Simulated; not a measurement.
# ZnF2 with a defect (S on an F site): a single-point run

The task is a single point on ZnF2 with a defect (S on an F site) that gives the gradients at the nuclei.

Computed with an electronic-structure code (DFT, PBE, plane-wave PAW, default files, scalar-relativistic, unless a step's input says otherwise).

## (1) The structure to begin with

Symmetry: P1, No. 1, triclinic system. The conventional cell has a = 6.954 Å, b = 6.954 Å, c = 7.342 Å, α = 115.42°, β = 115.42°, γ = 95.38°. Zn (site symmetry 1) has 6 F at 1.99 to 2.08 Å as nearest neighbours. Around Zn (site symmetry 1) lie 5 F at 1.99 to 2.08 Å and 1 S at 2.04 Å. Zn (site symmetry 1) has 1 S at 1.99 Å and 5 F at 1.99 to 2.08 Å as nearest neighbours. Zn (site symmetry 1) is surrounded by 5 F at 1.99 to 2.08 Å and 1 S at 2.08 Å. Only part of the 24 independent sites is listed.

As a file:

```xyz
24
Lattice="0.0000 5.6562 5.1429 4.6813 0.0000 5.1429 4.6813 5.6562 0.0000" Properties=species:S:1:pos:R:3 pbc="T T T"
Zn    2.3407    3.7480    3.8572
Zn    7.0220    9.4042    9.0001
Zn    4.6813    4.7364    6.4286
Zn    4.6813    4.7364    1.2857
Zn    2.3407    1.9083    1.2857
Zn    7.0220    7.5645    6.4286
Zn    4.6813    6.5761    3.8572
Zn    4.6813    6.5761    9.0001
S     3.4243    9.1149    5.5573
F     3.4243    3.4586    5.5573
F     1.0836    5.0257    4.7284
F     5.7650    5.0257    4.7284
F     3.5977    5.0257    2.9859
F     3.5977    5.0257    8.1288
F     1.2570    3.4586    2.1570
F     5.9384    9.1149    7.2999
F     3.4243    2.1976    2.9859
F     8.1057    7.8539    8.1288
F     5.7650    6.2867    2.1570
F     5.7650    6.2867    7.2999
F     3.5977    6.2867    5.5573
F     8.2791    6.2867    5.5573
F     5.9384    7.8539    4.7284
F     5.9384    2.1976    4.7284
```

## (2) The run

input.yaml reads:

```yaml
crystal:
  lattice:
    - [0.0, 5.65624053, 5.14288616]
    - [4.68134707, 0.0, 5.14288616]
    - [4.68134707, 5.65624053, 0.0]
  atoms:
    - { symbol: Zn, position: [0.456313995, 0.293686005, 0.206313995] }
    - { symbol: Zn, position: [0.956313995, 0.793686005, 0.706313995] }
    - { symbol: Zn, position: [0.543686005, 0.706313995, 0.293686005] }
    - { symbol: Zn, position: [0.043686005, 0.206313995, 0.793686005] }
    - { symbol: Zn, position: [0.043686005, 0.206313995, 0.293686005] }
    - { symbol: Zn, position: [0.543686005, 0.706313995, 0.793686005] }
    - { symbol: Zn, position: [0.456313995, 0.293686005, 0.706313995] }
    - { symbol: Zn, position: [0.956313995, 0.793686005, 0.206313995] }
    - { symbol: S, position: [0.980288155, 0.100298525, 0.631182225], spin: 1.0 }
    - { symbol: F, position: [0.480288155, 0.600298525, 0.131182225] }
    - { symbol: F, position: [0.788231095, 0.131182225, 0.100298525] }
    - { symbol: F, position: [0.288231095, 0.631182225, 0.600298525] }
    - { symbol: F, position: [0.350298525, 0.230288155, 0.538231095] }
    - { symbol: F, position: [0.850298525, 0.730288155, 0.038231095] }
    - { symbol: F, position: [0.381182225, 0.038231095, 0.230288155] }
    - { symbol: F, position: [0.881182225, 0.538231095, 0.730288155] }
    - { symbol: F, position: [0.118817775, 0.461768905, 0.269711845] }
    - { symbol: F, position: [0.618817775, 0.961768905, 0.769711845] }
    - { symbol: F, position: [0.149701475, 0.269711845, 0.961768905] }
    - { symbol: F, position: [0.649701475, 0.769711845, 0.461768905] }
    - { symbol: F, position: [0.711768905, 0.368817775, 0.399701475] }
    - { symbol: F, position: [0.211768905, 0.868817775, 0.899701475] }
    - { symbol: F, position: [0.519711845, 0.399701475, 0.868817775] }
    - { symbol: F, position: [0.019711845, 0.899701475, 0.368817775] }
magnetization:
  Spin_polarized: true
kpoints:
  mp_grid: { grid: [3, 3, 3] }
scf:
  occupations: { method: fermi_dirac, width: 0.01 }
  max_iter: 75
hamiltonian:
  xc: pbe
  pseudopotentials: { kind: paw }
output:
  forces: true
  stress: true
  populations: true
  efg:
    quadrupole_moments_barn: { Zn: 0.122, S: -0.0694 }
    contact_densities: true
```

Run with:

```console
$ dft run input.yaml --threads 4 --pin off --max-ram 8192MiB --backend cpu --events-out ev --progress --plain --runs-dir out
```

Standard output:

```text
Error: YAML parse error: error: line 32 column 3: unknown field `Spin_polarized`, expected one of spin_polarized, noncollinear, spin_orbit, initial_magnetization, per_species, retry_lost_moments, magnetic_field, spin_locking, spin_spiral
  --> <input>:32:3
   |
30 |     - { symbol: F, position: [0.019711845, 0.899701475, 0.368817775…
31 | magnetization:
32 |   Spin_polarized: true
   |   ^ unknown field `Spin_polarized`, expected one of spin_polarized, noncollinear, spin_orbit, initial_magnetization, per_species, retry_lost_moments, magnetic_field, spin_locking, spin_spiral
33 | kpoints:
34 |   mp_grid: { grid: [3, 3, 3] }
   |
```

It took 0.01 s on 4 threads of Arm Neoverse N1, shared host; peak memory 0.06 GiB.

## (3) Diagnosis

The program refused the input before any cycle. The line that matters: «line 32 column 3: unknown field `Spin_polarized`, expected one of spin_polarized, noncollinear, spin_orbit, initial_magnetization, ...»

The suspect setting: magnetization.Spin_polarized is true. One keyword is written wrongly, so the input can't be read.

Remedy: spell the key as the program lists it.

## (4) Second try

Besides the cure, the input differs in scf.max_iter.

Edit input.yaml of step 2 so:

```diff
@@ -31,3 +31,3 @@
 magnetization:
-  Spin_polarized: true
+  spin_polarized: true
 kpoints:
@@ -36,3 +36,2 @@
   occupations: { method: fermi_dirac, width: 0.01 }
-  max_iter: 75
 hamiltonian:
```

Run with:

```console
$ dft run input.yaml --threads 4 --pin off --max-ram 8192MiB --backend cpu --events-out ev --progress --plain --runs-dir out
```

Excerpt of the output:

```text
[...]
Basis set: ecut = 420 eV, 5353 PW (Γ), exchange–correlation on 108×96×100 points (8 copies of the dense FFT grid, shifted against one another)
[...]
Magnetic group: BNS 1.1 (UNI 1), of the structure as read, at distance tolerance 6.5e-5 Å
k-points: 14 of 27 (time reversal used)
[...]
SCF iter   1: F=—  HF=-39615.661473 eV  |F-HF|=—  |Δ(HF+E_count)|=         —  Δρ=1.01e-1 (↑9.74e-2 ↓1.01e-1)  dr2=8.80e1  dr2_m=1.79e-1  M=0.070 μB ∫|m|=0.163 μB  β_m=0.30  ethr=3.10e-3  ⟨swp⟩=6.0  Hψ=15099  notcnv=0  defer=101
preconditioner: auto → Kerker (q_TF=auto, 2.606 Å⁻¹)  [metal: Δε(μ)=0.001 eV  Ē_g=17.197 eV  σ=0.010 eV  W_gap=0.04  n_scr=78 (ndim 8)  ℏωp=32.4 eV  f_vac=0.039  D(μ)=36.69/eV (n_scr^D=550)]
[...]
SCF iter   2: F=—  HF=-39597.047013 eV  |F-HF|=—  |Δ(HF+E_count)|=    1.86e1  Δρ=5.45e-2 (↑5.00e-2 ↓5.45e-2)  dr2=2.96e1  dr2_m=1.26e-1  M=0.915 μB ∫|m|=0.931 μB  β_m=0.30  ethr=3.10e-3  ⟨swp⟩=3.0  Hψ=7371  notcnv=0  defer=501
[...]
SCF iter  15: F=—  HF=-39586.283970 eV  |F-HF|=—  |Δ(HF+E_count)|=   1.97e-7  Δρ=6.43e-6 (↑5.61e-6 ↓6.43e-6)  dr2=2.98e-7  dr2_m=3.77e-9  M=1.000 μB ∫|m|=1.082 μB  β_m=0.73  ethr=6.46e-10  ⟨swp⟩=2.0  Hψ=5595  notcnv=0  defer=464
SCF iter  16: F=-39586.283970 eV  HF=-39586.283970 eV  |F-HF|=5.81e-9  |Δ(HF+E_count)|=   6.63e-8  Δρ=2.12e-6 (↑1.86e-6 ↓2.12e-6)  dr2=3.77e-8  dr2_m=4.31e-10  M=1.000 μB ∫|m|=1.082 μB  ethr=4.83e-11  ⟨swp⟩=12.0  Hψ=18930  notcnv=0
[...]
SCF converged after 16 iterations
Magnetization: 1.0000 μB (104.0000 up, 103.0000 down)
[...]
Free energy (F): -39586.283970 eV
[...]
E sigma→0 (E₀):  -39586.283970 eV
Fermi energy:    5.797975 eV
[...]
  P = ⅓ Tr σ = 13.8495 GPa (138.495 kbar)
[...]
```

It took 2 min on 4 threads of Arm Neoverse N1, shared host; peak memory 1.4 GiB.

The printed gradients, by site: 12 of 24, those nearest the defect, the farthest of each element and the two largest gradients.

| site | atoms | distance from the defect (Å) | V_zz (10²¹ V/m²) | η | C_Q (MHz) | m (μB) | A_iso (MHz) |
| --- | --- | --- | --- | --- | --- | --- | --- |
| S | 9 | 0.00 | 24.4 | 0.14 | -40.9 (³³S) | 0.37 | 20.5 (³³S) |
| Zn4 | 4 | 1.99 | -6.37 | 0.44 | -18.8 (⁶⁷Zn) | 0.03 | -25.1 (⁶⁷Zn) |
| Zn2 | 2 | 2.04 | -5.68 | 0.37 | -16.7 (⁶⁷Zn) | 0.02 | -21.4 (⁶⁷Zn) |
| Zn5 | 5 | 2.08 | -5.43 | 0.24 | -16.0 (⁶⁷Zn) | 0.01 | -19.1 (⁶⁷Zn) |
| F24 | 24 | 2.64 | -7.82 | 0.41 | – | 0.01 | -6.1 (¹⁹F) |
| F15 | 15 | 2.78 | -7.23 | 0.74 | – | 0.03 | 92.0 (¹⁹F) |
| F21 | 21 | 2.83 | -8.30 | 0.53 | – | 0.01 | 22.5 (¹⁹F) |
| F22 | 22 | 2.83 | -8.16 | 0.68 | – | 0.01 | 26.1 (¹⁹F) |
| F17 | 17 | 2.86 | -8.33 | 0.63 | – | 0.00 | -11.3 (¹⁹F) |
| Zn6 | 6 | 4.01 | -1.11 | 0.21 | -3.28 (⁶⁷Zn) | 0.00 | -0.4 (⁶⁷Zn) |
| F19 | 19 | 4.06 | -8.93 | 0.59 | – | 0.00 | 3.6 (¹⁹F) |
| F10 | 10 | 4.68 | -8.78 | 0.61 | – | 0.00 | 1.3 (¹⁹F) |

C_Q = eQV_zz/h, which is 24.18 MHz for Q = 1 b and V_zz = 10²¹ V/m²; η = (V_xx − V_yy)/V_zz. Nuclear quadrupole moments: year-2017 set (Pyykkö). A dash under C_Q marks elements without a common quadrupolar isotope.

A_iso = (2μ₀/3) g_e μB g_N μN ρ_s(0)/(2S h), from the all-electron spin density at the nucleus.

## (5) Results

| quantity | value |
| --- | --- |
| first try | refused |
| cause | a misspelt key |
| second try | converged, 16 SCF cycles |
| energy (zero set by the potentials) | -39586.2840 eV |
| pressure | 13.85 GPa |
| gap on the mesh | 0.37 eV |
| absolute moment | 1.08 μB |
| largest force | 3.605 eV/Å |
| largest V_zz in size | 24.4 × 10²¹ V/m² at S |

The mended input goes through in 16 SCF cycles. The largest force in the second run is 3.605 eV/Å, so the atoms are not at their relaxed places.

The gaps are Kohn-Sham values of a semilocal functional, not quasiparticle or optical gaps. Such gaps usually fall short of the measured ones.
